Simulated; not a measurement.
# CaSb2: a trial structure relaxed

Aim: relax a trial structure of CaSb2 and see where it ends.

Program: an electronic-structure code. Level of theory: DFT PBE, scalar-relativistic, plane waves, PAW. These are calculated values, not measurements.

### Step 1. The starting structure

The structure is orthorhombic, space group Pmmm (No. 47). Conventional cell: a = 3.159 Å, b = 3.693 Å, c = 6.317 Å, α = 90.00°, β = 90.00°, γ = 90.00°. Around Ca (site symmetry mmm) lie 8 Sb at 2.90 Å and 2 Ca at 3.16 Å. Sb (site symmetry mm2) is surrounded by 4 Ca at 2.90 Å and 4 Sb at 3.16 Å.

Structure file:

```cif
data_structure
_symmetry_space_group_name_H-M 'P 1'
_symmetry_Int_Tables_number 1
_cell_length_a 3.1586
_cell_length_b 3.6933
_cell_length_c 6.3171
_cell_angle_alpha 90.000
_cell_angle_beta 90.000
_cell_angle_gamma 90.000
_cell_volume 73.69
loop_
_atom_site_label
_atom_site_type_symbol
_atom_site_fract_x
_atom_site_fract_y
_atom_site_fract_z
_atom_site_occupancy
Ca1 Ca 0.50000 0.50000 0.00000 1
Sb1 Sb 0.00000 0.00000 0.75000 1
Sb2 Sb 0.00000 0.00000 0.25000 1
```

Recipe of the guess: Ca between sheets of the Te type, stage 1 (Pmmm, No. 47). Lengths come from tabulated atomic sizes and are only a guess.

### Step 2. A first look at the guess

Input file input.yaml:

```yaml
crystal:
  lattice:
    - [3.15856046, 0.0, 0.0]
    - [0.0, 3.69331933, 0.0]
    - [0.0, 0.0, 6.31712091]
  atoms:
    - { symbol: Ca, position: [0.5, 0.5, 0.0] }
    - { symbol: Sb, position: [0.0, 0.0, 0.75] }
    - { symbol: Sb, position: [0.0, 0.0, 0.25] }
basis:
  ecutwfc: 420
kpoints:
  mp_grid: { grid: [6, 6, 4] }
hamiltonian:
  xc: pbe
scf:
  occupations: { method: gaussian, width: 0.1 }
  lower_state_search: "off"
output:
  forces: true
  stress: true
  eigenvalues: true
```

Launch:

```
> dft run input.yaml --threads 1 --pin off --max-ram 2048MiB --backend cpu --events-out ev --progress --plain --runs-dir out
```

The program printed, cut to the lines that bear on the results:

```text
[...]
SCF converged after 7 iterations
Free energy (F): -14785.514968 eV
[...]
E sigma→0 (E₀):  -14785.509021 eV
Entropy (-TS):   -0.011894 eV (-3.965 meV/atom)
Fermi energy:    11.372104 eV
[...]
--- Forces (eV/Å), atoms counted from 1 ---
  atom   1  Ca     0.00000000    -0.00000000     0.00000000
  atom   2  Sb    -0.00000000    -0.00000000    -2.56698689
  atom   3  Sb     0.00000000     0.00000000     2.56698689
[...]
--- Stress (GPa, compression-positive) ---
       20.697300       0.000000      -0.000000
        0.000000      25.841473      -0.000000
       -0.000000      -0.000000      12.214782
  P = ⅓ Tr σ = 19.5845 GPa (195.845 kbar)
--- Band table (eV; the first three rows and the last of 48) ---
  k-point 0: bands = ["-28.6189", "-17.6085", "-17.5317", "-17.5155", "-17.4730", "-17.4570", "-17.4389", "-17.4138", "-17.4098", "-17.4063", "-17.3718", "-9.8890", "-9.7744", "-9.4887", "-0.4970", "2.1650", "5.8773", "11.3664", "11.3973", "12.0127", "14.2048", "14.3745", "14.5062", "14.5138"]
[...]
```

Wall time 4.2 s (1 thread of AMD EPYC 7R13 (Zen 3), shared host); peak memory 0.4 GiB.

The probe gives pressure 19.6 GPa, largest force 2.57 eV/Å, gap on this mesh none (metal). A cheap, loose relaxation comes first.

### Step 3. A loose first relaxation

input.yaml: that of step 2 with these lines changed.

```diff
@@ -22 +22,6 @@
   eigenvalues: true
+relax:
+  adjacent_minimum: "off"
+  f_tol: 0.04
+  max_steps: 70
+  cell: { stress_tol: 0.4 }
```

Launch:

```
> dft run input.yaml --threads 1 --pin off --max-ram 2048MiB --backend cpu --events-out ev --progress --plain --runs-dir out
```

The program printed:

```text
Warning: RAYON_NUM_THREADS=1 ignored (pool sized by the plan → 1); use --threads N
Engine: dft, x86_64-unknown-linux-gnu
Pseudopotentials: kind: paw
Pseudopotential: Ca, paw, valence charge 10, recommended cutoff 420 eV (normal), Ca.paw
Pseudopotential: Sb, paw, valence charge 15, recommended cutoff 420 eV (normal), Sb.paw
Functional definition: PBE
  parameter kappa = 0.804
  parameter beta = 0.06672455060314922
  exchange = pbe_x(kappa = kappa, mu = beta*pi^2/3)
  correlation = pbe_c(beta = beta)
Crystal: 3 atoms, lattice volume = 73.693 Å³
Basis set: ecut = 420 eV, 1423 PW (Γ), exchange–correlation on 48×50×90 points (8 copies of the dense FFT grid, shifted against one another)
Bands: 24, of which v1, the nominal top of the filled ones, is band 20 counted from 1 (19 counted from 0)
Symmetry: 8 space group operations
Space group: Pmmm (ITA 47), of the structure as read, at distance tolerance 4.2e-5 Å
k-points: 48 of 144
Non-local potential: Ca, projectors of the file, l = 0: 3, l = 1: 2, l = 2: 2
Non-local potential: Sb, projectors of the file, l = 0: 2, l = 1: 2, l = 2: 2, l = 3: 2
PAW form: soft (Blöchl's): semilocal exchange-correlation on the pseudo side does not see the compensation charge
PAW one-centre angular grid: Ca, 110 points (default); XC on 64 Gauss nodes
PAW one-centre angular grid: Sb, 590 points (default); XC on 64 Gauss nodes
Initial density: superposition of atomic densities (neutral atoms: chi_scale 0, normalization atom), corrected by the library's trained network
Initial wavefunctions: pseudopotential atomic-orbital guess
Functional: x = pbe(κ = 0.804, μ = 0.2195149727645171), c = pbe(β = 0.06672455060314922)
SCF iter   1: F=—  HF=-14785.516438 eV  |F-HF|=—  |Δ(HF+E_count)|=         —  Δρ=2.17e-3  dr2=6.07e-3  ethr=1.77e-3  ⟨swp⟩=7.7  Hψ=5844  notcnv=0
preconditioner: auto → LDOS  [metal: Δε(μ)=0.010 eV  Ē_g=7.199 eV  σ=0.100 eV  W_gap=0.05  n_scr=16 (ndim 8)  ℏωp=15.0 eV  f_vac=0.028  D(μ)=2.47/eV (n_scr^D=16)  β→1.0]
SCF iter   2: F=—  HF=-14785.514980 eV  |F-HF|=—  |Δ(HF+E_count)|=   1.46e-3  Δρ=7.12e-4  dr2=6.99e-4  ethr=1.52e-5  ⟨swp⟩=2.2  Hψ=2079  notcnv=0
SCF iter   3: F=—  HF=-14785.514959 eV  |F-HF|=—  |Δ(HF+E_count)|=   2.12e-5  Δρ=2.56e-4  dr2=5.03e-5  ethr=1.75e-6  ⟨swp⟩=3.0  Hψ=2099  notcnv=0
SCF iter   4: F=—  HF=-14785.514971 eV  |F-HF|=—  |Δ(HF+E_count)|=   1.21e-5  Δρ=1.08e-4  dr2=1.07e-5  ethr=1.26e-7  ⟨swp⟩=2.0  Hψ=2089  notcnv=0
SCF iter   5: F=—  HF=-14785.514968 eV  |F-HF|=—  |Δ(HF+E_count)|=   2.93e-6  Δρ=3.46e-5  dr2=2.12e-6  ethr=2.67e-8  ⟨swp⟩=2.0  Hψ=2055  notcnv=0
SCF iter   6: F=—  HF=-14785.514968 eV  |F-HF|=—  |Δ(HF+E_count)|=   2.57e-7  Δρ=1.24e-5  dr2=1.25e-7  ethr=5.29e-9  ⟨swp⟩=3.0  Hψ=2078  notcnv=0
SCF iter   7: F=-14785.514968 eV  HF=-14785.514968 eV  |F-HF|=1.78e-8  |Δ(HF+E_count)|=   1.23e-8  Δρ=3.82e-6  dr2=2.63e-8  ethr=2.50e-10  ⟨swp⟩=5.7  Hψ=4568  notcnv=0
SCF 1 converged in 7 iterations: F = -14785.514968 eV  dr2 = 2.63e-8
relax step   1: F+E_penalty+E_count = -14785.51496812 eV  Δ(F+E_penalty+E_count) = +0.000e0 eV  max|allowed force component| = 2.567e0 eV/Å  Δτ_max = 0.0000 Å  P = +19.585 GPa  Ω = 73.693 Å³  (7 SCF iters, dr2 threshold 1.00e-7 eV, accepted)
Crystal: 3 atoms, lattice volume = 81.671 Å³
Basis set: ecut = 420 eV, 1623 PW (Γ), exchange–correlation on 48×50×90 points (8 copies of the dense FFT grid, shifted against one another)
Initial density: handed on by an earlier stage of this run
Initial wavefunctions: those handed on with the density
iter 1 solved again at ethr=1.75e-3 eV; its pass at ethr=3.10e-3 eV (dr2=7.00e-1 eV) is discarded
SCF iter   1: F=—  HF=-14786.921674 eV  |F-HF|=—  |Δ(HF+E_count)|=         —  Δρ=1.39e-2  dr2=6.99e-1  ethr=1.75e-3  ⟨swp⟩=1.0  Hψ=7692  notcnv=0
preconditioner: auto → LDOS  [metal: Δε(μ)=0.058 eV  Ē_g=7.174 eV  σ=0.100 eV  W_gap=0.31  n_scr=16 (ndim 8)  ℏωp=14.2 eV  f_vac=0.030  D(μ)=1.62/eV (n_scr^D=8)  β→1.0]
SCF iter   2: F=—  HF=-14786.770525 eV  |F-HF|=—  |Δ(HF+E_count)|=   1.51e-1  Δρ=6.44e-3  dr2=6.99e-2  ethr=1.75e-3  ⟨swp⟩=3.2  Hψ=1804  notcnv=0  defer=3
SCF iter   3: F=—  HF=-14786.764096 eV  |F-HF|=—  |Δ(HF+E_count)|=   6.43e-3  Δρ=3.35e-3  dr2=2.24e-2  ethr=1.75e-4  ⟨swp⟩=2.9  Hψ=2501  notcnv=0  defer=4
SCF iter   4: F=—  HF=-14786.759297 eV  |F-HF|=—  |Δ(HF+E_count)|=   4.80e-3  Δρ=8.48e-4  dr2=1.65e-3  ethr=5.59e-5  ⟨swp⟩=2.9  Hψ=2050  notcnv=0  defer=4
SCF iter   5: F=—  HF=-14786.758961 eV  |F-HF|=—  |Δ(HF+E_count)|=   3.36e-4  Δρ=1.73e-4  dr2=5.86e-5  ethr=4.13e-6  ⟨swp⟩=2.5  Hψ=1815  notcnv=0  defer=4
SCF iter   6: F=—  HF=-14786.758951 eV  |F-HF|=—  |Δ(HF+E_count)|=   1.03e-5  Δρ=2.72e-5  dr2=5.89e-7  ethr=1.47e-7  ⟨swp⟩=3.0  Hψ=2048  notcnv=0  defer=4
SCF iter   7: F=-14786.758951 eV  HF=-14786.758951 eV  |F-HF|=3.45e-9  |Δ(HF+E_count)|=   3.37e-7  Δρ=6.07e-6  dr2=1.99e-8  ethr=7.50e-10  ⟨swp⟩=7.8  Hψ=5095  notcnv=0
SCF 2 converged in 7 iterations: F = -14786.758951 eV  dr2 = 1.99e-8
relax step   2: F+E_penalty+E_count = -14786.75895095 eV  Δ(F+E_penalty+E_count) = -1.244e0 eV  max|allowed force component| = 7.865e-1 eV/Å  Δτ_max = 0.1603 Å  P = +7.353 GPa  Ω = 81.671 Å³  energy of the carried Pulay correction = -1.371e-3 eV  (7 SCF iters, dr2 threshold 3.00e-7 eV, accepted)
Crystal: 3 atoms, lattice volume = 88.411 Å³
Basis set: ecut = 420 eV, 1723 PW (Γ), exchange–correlation on 48×50×90 points (8 copies of the dense FFT grid, shifted against one another)
iter 1 solved again at ethr=6.27e-4 eV; its pass at ethr=3.10e-3 eV (dr2=2.51e-1 eV) is discarded
SCF iter   1: F=—  HF=-14787.103174 eV  |F-HF|=—  |Δ(HF+E_count)|=         —  Δρ=6.84e-3  dr2=2.51e-1  ethr=6.27e-4  ⟨swp⟩=1.0  Hψ=7700  notcnv=0
preconditioner: auto → LDOS  [metal: Δε(μ)=0.060 eV  Ē_g=6.894 eV  σ=0.100 eV  W_gap=0.32  n_scr=16 (ndim 8)  ℏωp=13.7 eV  f_vac=0.032  D(μ)=1.67/eV (n_scr^D=8)  β→1.0]
SCF iter   2: F=—  HF=-14787.057459 eV  |F-HF|=—  |Δ(HF+E_count)|=   4.57e-2  Δρ=4.72e-3  dr2=5.11e-2  ethr=6.27e-4  ⟨swp⟩=4.1  Hψ=2459  notcnv=0  defer=1
SCF iter   3: F=—  HF=-14787.048861 eV  |F-HF|=—  |Δ(HF+E_count)|=   8.60e-3  Δρ=1.72e-3  dr2=5.83e-3  ethr=1.28e-4  ⟨swp⟩=2.5  Hψ=2308  notcnv=0  defer=1
SCF iter   4: F=—  HF=-14787.047469 eV  |F-HF|=—  |Δ(HF+E_count)|=   1.39e-3  Δρ=2.78e-4  dr2=1.70e-4  ethr=1.46e-5  ⟨swp⟩=2.0  Hψ=2099  notcnv=0  defer=1
SCF iter   5: F=—  HF=-14787.047328 eV  |F-HF|=—  |Δ(HF+E_count)|=   1.41e-4  Δρ=6.29e-5  dr2=4.01e-6  ethr=4.24e-7  ⟨swp⟩=2.7  Hψ=1888  notcnv=0  defer=1
SCF iter   6: F=-14787.047329 eV  HF=-14787.047329 eV  |F-HF|=6.75e-8  |Δ(HF+E_count)|=   1.19e-6  Δρ=1.23e-5  dr2=1.32e-7  ethr=7.50e-10  ⟨swp⟩=8.0  Hψ=5799  notcnv=0
SCF 3 converged in 6 iterations: F = -14787.047329 eV  dr2 = 1.32e-7
relax step   3: F+E_penalty+E_count = -14787.04732941 eV  Δ(F+E_penalty+E_count) = -2.884e-1 eV  max|allowed force component| = 1.859e-1 eV/Å  Δτ_max = 0.0322 Å  P = +2.847 GPa  Ω = 88.411 Å³  energy of the carried Pulay correction = -2.425e-3 eV  (6 SCF iters, dr2 threshold 3.00e-7 eV, accepted)
[... from here on, the SCF cycles and remarks between the steps are left out ...]
relax step   4: F+E_penalty+E_count = -14787.10524871 eV  Δ(F+E_penalty+E_count) = -5.792e-2 eV  max|allowed force component| = 2.729e-1 eV/Å  Δτ_max = 0.0593 Å  P = +1.600 GPa  Ω = 91.779 Å³  energy of the carried Pulay correction = -2.920e-3 eV  (6 SCF iters, dr2 threshold 3.00e-7 eV, accepted)
relax step   5: F+E_penalty+E_count = -14787.13116701 eV  Δ(F+E_penalty+E_count) = -2.592e-2 eV  max|allowed force component| = 1.595e-2 eV/Å  Δτ_max = 0.0238 Å  P = +0.476 GPa  Ω = 93.968 Å³  energy of the carried Pulay correction = -3.231e-3 eV  (6 SCF iters, dr2 threshold 3.00e-7 eV, accepted)
relax step   6: F+E_penalty+E_count = -14787.13297499 eV  Δ(F+E_penalty+E_count) = -1.808e-3 eV  max|allowed force component| = 3.292e-2 eV/Å  Δτ_max = 0.0012 Å  P = -0.253 GPa  Ω = 95.323 Å³  energy of the carried Pulay correction = -3.420e-3 eV  (5 SCF iters, dr2 threshold 3.00e-7 eV, accepted)
relax step   7: F+E_penalty+E_count = -14787.13491893 eV  Δ(F+E_penalty+E_count) = -1.944e-3 eV  max|allowed force component| = 3.951e-2 eV/Å  Δτ_max = 0.0045 Å  P = -0.213 GPa  Ω = 95.225 Å³  energy of the carried Pulay correction = -3.406e-3 eV  (5 SCF iters, dr2 threshold 3.00e-7 eV, accepted)
relax step   8: F+E_penalty+E_count = -14787.18149382 eV  Δ(F+E_penalty+E_count) = -4.657e-2 eV  max|allowed force component| = 4.349e-1 eV/Å  Δτ_max = 0.0083 Å  P = -0.317 GPa  Ω = 94.670 Å³  energy of the carried Pulay correction = -3.329e-3 eV  (6 SCF iters, dr2 threshold 3.00e-7 eV, accepted)
relax step   9: F+E_penalty+E_count = -14787.17640529 eV  Δ(F+E_penalty+E_count) = +5.089e-3 eV  max|allowed force component| = 1.599e-1 eV/Å  Δτ_max = 0.0276 Å  P = -0.329 GPa  Ω = 93.975 Å³  energy of the carried Pulay correction = -3.232e-3 eV  (6 SCF iters, dr2 threshold 3.00e-7 eV, rejected (line search))
relax step  10: F+E_penalty+E_count = -14787.17153874 eV  Δ(F+E_penalty+E_count) = +9.955e-3 eV  max|allowed force component| = 3.997e-1 eV/Å  Δτ_max = 0.0988 Å  P = +0.618 GPa  Ω = 93.657 Å³  energy of the carried Pulay correction = -3.187e-3 eV  (7 SCF iters, rejected (line search))
relax step  11: F+E_penalty+E_count = -14787.21010207 eV  Δ(F+E_penalty+E_count) = -2.861e-2 eV  max|allowed force component| = 2.529e-2 eV/Å  Δτ_max = 0.0426 Å  P = -0.305 GPa  Ω = 94.373 Å³  energy of the carried Pulay correction = -3.288e-3 eV  (7 SCF iters, accepted)
relax step  12: F+E_penalty+E_count = -14787.20816962 eV  Δ(F+E_penalty+E_count) = +1.932e-3 eV  max|allowed force component| = 5.368e-3 eV/Å  Δτ_max = 0.0121 Å  P = -0.045 GPa  Ω = 93.664 Å³  energy of the carried Pulay correction = -3.188e-3 eV  (5 SCF iters, dr2 threshold 3.00e-7 eV, rejected (line search))
relax step  13: F+E_penalty+E_count = -14787.21375517 eV  Δ(F+E_penalty+E_count) = -3.653e-3 eV  max|allowed force component| = 2.394e-3 eV/Å  Δτ_max = 0.0004 Å  P = -0.029 GPa  Ω = 93.818 Å³  energy of the carried Pulay correction = -3.210e-3 eV  (6 SCF iters, accepted)
relax step  14: F+E_penalty+E_count = -14787.26962897 eV  Δ(F+E_penalty+E_count) = -5.587e-2 eV  max|allowed force component| = 2.688e-3 eV/Å  Δτ_max = 0.0000 Å  P = +0.941 GPa  Ω = 93.818 Å³  stress off target by 2.53e0 GPa  SCF on the basis re-selected at this cell (its energy is not comparable with the rows above)  (6 SCF iters)
relax step  15: F+E_penalty+E_count = -14787.28314323 eV  Δ(F+E_penalty+E_count) = -1.351e-2 eV  max|allowed force component| = 2.691e-2 eV/Å  Δτ_max = 0.0043 Å  P = +0.620 GPa  Ω = 94.702 Å³  energy of the carried Pulay correction = -1.193e-4 eV  (5 SCF iters, dr2 threshold 3.00e-7 eV, accepted)
relax step  16: F+E_penalty+E_count = -14787.29675302 eV  Δ(F+E_penalty+E_count) = -1.361e-2 eV  max|allowed force component| = 1.652e-2 eV/Å  Δτ_max = 0.0160 Å  P = +0.347 GPa  Ω = 95.678 Å³  energy of the carried Pulay correction = -2.533e-4 eV  (5 SCF iters, dr2 threshold 3.00e-7 eV, accepted)
relax step  17: F+E_penalty+E_count = -14787.30094158 eV  Δ(F+E_penalty+E_count) = -4.189e-3 eV  max|allowed force component| = 8.130e-2 eV/Å  Δτ_max = 0.0203 Å  P = +0.094 GPa  Ω = 96.796 Å³  energy of the carried Pulay correction = -4.111e-4 eV  (5 SCF iters, dr2 threshold 3.00e-7 eV, accepted)
relax step  18: F+E_penalty+E_count = -14787.30230842 eV  Δ(F+E_penalty+E_count) = -1.367e-3 eV  max|allowed force component| = 4.885e-3 eV/Å  Δτ_max = 0.0112 Å  P = -0.076 GPa  Ω = 97.007 Å³  energy of the carried Pulay correction = -4.462e-4 eV  (5 SCF iters, dr2 threshold 3.00e-7 eV, accepted)
iter 1 solved again at ethr=7.05e-7 eV; its pass at ethr=3.10e-3 eV (dr2=2.82e-4 eV) is discarded
SCF iter   1: F=—  HF=-14787.302727 eV  |F-HF|=—  |Δ(HF+E_count)|=         —  Δρ=3.57e-5  dr2=1.27e-7  ethr=7.05e-7  ⟨swp⟩=3.0  Hψ=8830  notcnv=0
eigensolver tolerance schedule: the retry pair's looser diagonalisation over-reported the residual by 2223.20 of it (diagonalisation noise at 1.02 of the residual, at the tolerance the schedule requests for it); recorded, not acted on — ethr = c·dr2/N_el stays at c = 1.0e-1
preconditioner: auto → LDOS  [metal: Δε(μ)=0.037 eV  Ē_g=6.658 eV  σ=0.100 eV  W_gap=0.20  n_scr=16 (ndim 8)  ℏωp=13.1 eV  f_vac=0.075  D(μ)=1.16/eV (n_scr^D=4)  β→1.0]
SCF iter   2: F=—  HF=-14787.302703 eV  |F-HF|=—  |Δ(HF+E_count)|=   2.41e-5  Δρ=2.77e-6  dr2=5.26e-9  ethr=3.17e-10  ⟨swp⟩=2.8  Hψ=2242  notcnv=0
SCF iter   3: F=—  HF=-14787.302703 eV  |F-HF|=—  |Δ(HF+E_count)|=   1.20e-9  Δρ=1.42e-6  dr2=2.63e-9  ethr=4.80e-12  ⟨swp⟩=7.1  Hψ=5509  notcnv=0
SCF iter   4: F=-14787.302703 eV  HF=-14787.302703 eV  |F-HF|=6.00e-11  |Δ(HF+E_count)|=  8.09e-10  Δρ=3.48e-7  dr2=7.78e-11  ethr=4.80e-12  ⟨swp⟩=4.6  Hψ=3788  notcnv=0
SCF 19 converged in 4 iterations: F = -14787.302703 eV  dr2 = 7.78e-11
relax step  19: F+E_penalty+E_count = -14787.30270262 eV  Δ(F+E_penalty+E_count) = -3.942e-4 eV  max|allowed force component| = 4.818e-3 eV/Å  Δτ_max = 0.0000 Å  P = -0.080 GPa  Ω = 97.007 Å³  stress off target by 2.11e-1 GPa  SCF on the basis re-selected at this cell (its energy is not comparable with the rows above)  (4 SCF iters)
basis re-selected at this cell: Δ(F+E_penalty+E_count) = -3.942e-4 eV, ΔP = -0.005 GPa vs the last step (what re-selecting the basis moved, of the pressure what is left beyond the Pulay correction that the steps carried, after the strain that the cell walked since its last selection, with what the two solves' SCF thresholds leave and, on support functions, any second-order correction that the steps lacked; it is no measure of the basis error at this ecutwfc). This SCF's stress stands 2.11e-1 GPa from its target on what of the cell is left free (relax.cell.stress_tol is 4.00e-1 GPa) and its largest allowed force component is 4.82e-3 eV/Å (relax.f_tol is 4.00e-2 eV/Å): within both
SCF converged after 4 iterations
Free energy (F): -14787.302703 eV
Harris-Foulkes:  -14787.302703 eV  (|F-HF|=6.00e-11)
Internal energy: -14787.296888 eV  (E = F + TS)
E sigma→0 (E₀):  -14787.299795 eV
Entropy (-TS):   -0.005815 eV (-1.938 meV/atom)
Fermi energy:    8.044385 eV
--- Per-component energies (eV) ---
  E_band       = -525.351062
  E_kinetic    = 692.382764
  E_local      = -4354.696125  (includes V_loc(G=0)·N_el)
  E_nonlocal   = 788.348916
  E_hartree    = 1883.653481
  E_xc         = -414.263641
  E_vxc        = -363.906772  (∫ρ·V_xc dr)
  E_paw        = -10009.772418  (= ΣΔE_a)
  E_vpaw       = -1054.787289  (= ΣTr[D̂ρ^β])
  E_aug_tail   = -0.000009  (compensation charges beyond the density's cutoff)
  E_ewald      = -3372.949856
  E_smearing   = -0.005815  (= −TS)
  E_closure    = 0.000000  (closes the sum)
  Σ components = -14787.302703   (vs F -14787.302703, Δ=0.00e0)
--- Forces (eV/Å), atoms counted from 1 ---
  atom   1  Ca    -0.00000000     0.00000000     0.00000000
  atom   2  Sb     0.00000000    -0.00000000     0.00481774
  atom   3  Sb    -0.00000000     0.00000000    -0.00481774
  max |Σ_I F_I| component: 2.52e-29 eV/Å
--- Stress (GPa, compression-positive) ---
       -0.210944       0.000000      -0.000000
        0.000000      -0.042285       0.000000
       -0.000000       0.000000       0.012626
  P = ⅓ Tr σ = -0.0802 GPa (-0.802 kbar)
--- Band table (eV; the first three rows and the last of 48) ---
  k-point 0: bands = ["-33.2831", "-20.9457", "-20.8731", "-20.8519", "-20.8157", "-20.7348", "-20.7212", "-20.7179", "-20.7158", "-20.6935", "-20.6548", "-14.2961", "-14.2867", "-14.1373", "-3.0543", "-0.7967", "3.1512", "6.0089", "6.9542", "8.3190", "10.1507", "11.3173", "11.5101", "11.9270"]
  k-point 1: bands = ["-33.2831", "-20.9371", "-20.8787", "-20.8486", "-20.8190", "-20.7305", "-20.7209", "-20.7182", "-20.7114", "-20.6979", "-20.6623", "-14.2960", "-14.2869", "-14.1373", "-2.8468", "-1.3495", "4.1612", "6.0686", "6.8742", "8.3765", "8.9939", "10.6060", "11.4776", "11.7709"]
  k-point 2: bands = ["-33.2831", "-20.9261", "-20.8866", "-20.8442", "-20.8234", "-20.7245", "-20.7205", "-20.7186", "-20.7050", "-20.7039", "-20.6718", "-14.2960", "-14.2871", "-14.1373", "-2.3440", "-2.1182", "6.1425", "6.2580", "6.4690", "6.7802", "8.4757", "10.8618", "11.0672", "11.4562"]
  k-point 47: bands = ["-33.2266", "-20.8823", "-20.8597", "-20.8363", "-20.7779", "-20.7589", "-20.7556", "-20.7211", "-20.7005", "-20.6671", "-20.6523", "-14.6292", "-14.2441", "-14.2179", "0.0360", "0.3078", "4.0228", "4.4401", "6.3550", "7.0113", "8.3139", "8.5369", "10.1889", "11.1969"]
--- Relaxed structure (17 steps of the walk, 14 accepted, 2 SCFs on fresh bases) ---
  F+E_penalty+E_count = -14787.30270262 eV   max|allowed force component| = 4.818e-3 eV/Å   (the final SCF, on the basis selected at the relaxed cell)
  cell:  # Å, volume = 97.0066 Å³
    - [3.1970462883864146, -1.0537547583836033e-32, 9.612591387879388e-34]
    - [-1.6160093524891948e-32, 4.691993826695839, -1.0073627471371417e-33]
    - [1.9225182745325318e-33, -1.7230116611376467e-33, 6.466884828154977]
  atoms:
    - { symbol: Ca, position: [0.49999999999999994, 0.5, 1.4700205905507076e-50] }
    - { symbol: Sb, position: [1.185160452283571e-34, -1.16431459435951e-33, 0.7347691076565094] }
    - { symbol: Sb, position: [3.1477909249313583e-34, 1.9963746628937646e-34, 0.26523089234349045] }
```

Wall time 1.8 min (1 thread of AMD EPYC 7R13 (Zen 3), shared host); peak memory 0.44 GiB.

Step by step:

```csv
step,energy from step 1 (eV/cell),largest force component (eV/Å),pressure (GPa),volume (Å³)
1,0.0000,2.5670,19.58,73.69
2,-1.2440,0.7865,7.35,81.67
3,-1.5324,0.1859,2.85,88.41
4,-1.5903,0.2729,1.60,91.78
5,-1.6162,0.0160,0.48,93.97
6,-1.6180,0.0329,-0.25,95.32
7,-1.6200,0.0395,-0.21,95.22
8,-1.6665,0.4349,-0.32,94.67
9,-1.6614,0.1599,-0.33,93.98
10,-1.6566,0.3997,0.62,93.66
11,-1.6951,0.0253,-0.31,94.37
12,-1.6932,0.0054,-0.04,93.66
13,-1.6988,0.0024,-0.03,93.82
14,-1.7547,0.0027,0.94,93.82
15,-1.7682,0.0269,0.62,94.70
16,-1.7818,0.0165,0.35,95.68
17,-1.7860,0.0813,0.09,96.80
18,-1.7873,0.0049,-0.08,97.01
19,-1.7877,0.0048,-0.08,97.01
```

Step 1 is the start. Steps 14, 19 each repeat the geometry before them on a plane-wave basis chosen anew, so the energy can jump there without any move. Steps 9, 10, 12 were tried and not accepted.

|  | before | after | change |
| --- | --- | --- | --- |
| a (Å) | 3.159 | 3.197 | +1.2 % |
| b (Å) | 3.693 | 4.692 | +27.0 % |
| c (Å) | 6.317 | 6.467 | +2.4 % |
| volume (Å³/atom) | 24.56 | 32.34 | +31.6 % |
| shortest distance (Å) | 2.898 | 3.036 | +4.8 % |
| space group (0.01 Å) | Pmmm | Pmmm | same |

The run keeps the 8 symmetry operations of the start, so it could not have lowered the symmetry.

[end of part 1 of 2]
